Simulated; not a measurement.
Wanted: the native input for a run.

| Property | Result |
| --- | --- |
| Task | single point |
| Functional | LDA |
| Potentials or basis | built-in PAW |
| Cutoff | 420 eV (not typed: the program's choice for these potentials) |
| k mesh | 7 × 7 × 7 |
| Occupations | gaussian, width 0.05 eV |
| Spin | no spin polarisation |

The system is ScTlTe2.

```
Tl Te Sc
1.0
     8.44183    0.00000    0.00000
     7.35999    4.13461    0.00000
     7.35999    1.92577    3.65875
Tl Te Sc
1 2 1
Cartesian
  11.5809 3.0302 1.8294
  6.1498 1.6091 0.9715
  17.0120 4.4513 2.6873
  0.0000 0.0000 0.0000
```

The cell comes from a database or a generator and needn't be the stable form of this composition.

The cell isn't the ideal one: another cell of the same crystal, with 4 atoms.

These files were run (other wordings do the same):

input.yaml

```yaml
crystal:
  lattice:
    - [8.44183009, 0.0, 0.0]
    - [7.359990704, 4.1346139003, 0.0]
    - [7.359990704, 1.9257730022, 3.6587471146]
  atoms:
    - { symbol: Tl, position: [0.5, 0.5, 0.5] }
    - { symbol: Te, position: [0.26551504, 0.26551504, 0.26551504] }
    - { symbol: Te, position: [0.73448496, 0.73448496, 0.73448496] }
    - { symbol: Sc, position: [0.0, 0.0, 0.0] }
hamiltonian:
  xc: lda
  pseudopotentials: { kind: paw }
kpoints:
  mp_grid: { grid: [7, 7, 7] }
scf:
  occupations: { method: gaussian, width: 0.05 }
output:
  forces: true
  stress: true
  eigenvalues: true
  write_density: true
  write_potential: true
  elf: true
  volumetric_format: npy
```

Potentials or basis: built-in PAW.

The run is started by

```bash
$ dft run input.yaml --threads 2 --pin off --max-ram 5632MiB --backend cpu --events-out ev --progress --plain --runs-dir out
```

Results of the run:

* Pressure: -3.7 GPa
* Largest force: 0.125 eV/Å
* Band gap on the k mesh: 0.11 eV, indirect (least direct gap 0.48 eV)

Caveat: odd divisions of the mesh miss points on the zone boundary, where band edges often lie, so the gap on the mesh can be too wide; spin-orbit coupling is left out, which as a rule narrows the gap of such compounds by several tenths of an eV; the PAW data sets come from PBE, with cores solved anew for the run's functional, which leaves a small shift of forces and pressure.

It took 7.8 s on 2 threads of Arm Neoverse V2, with other jobs on the host, peak memory 0.48 GiB.
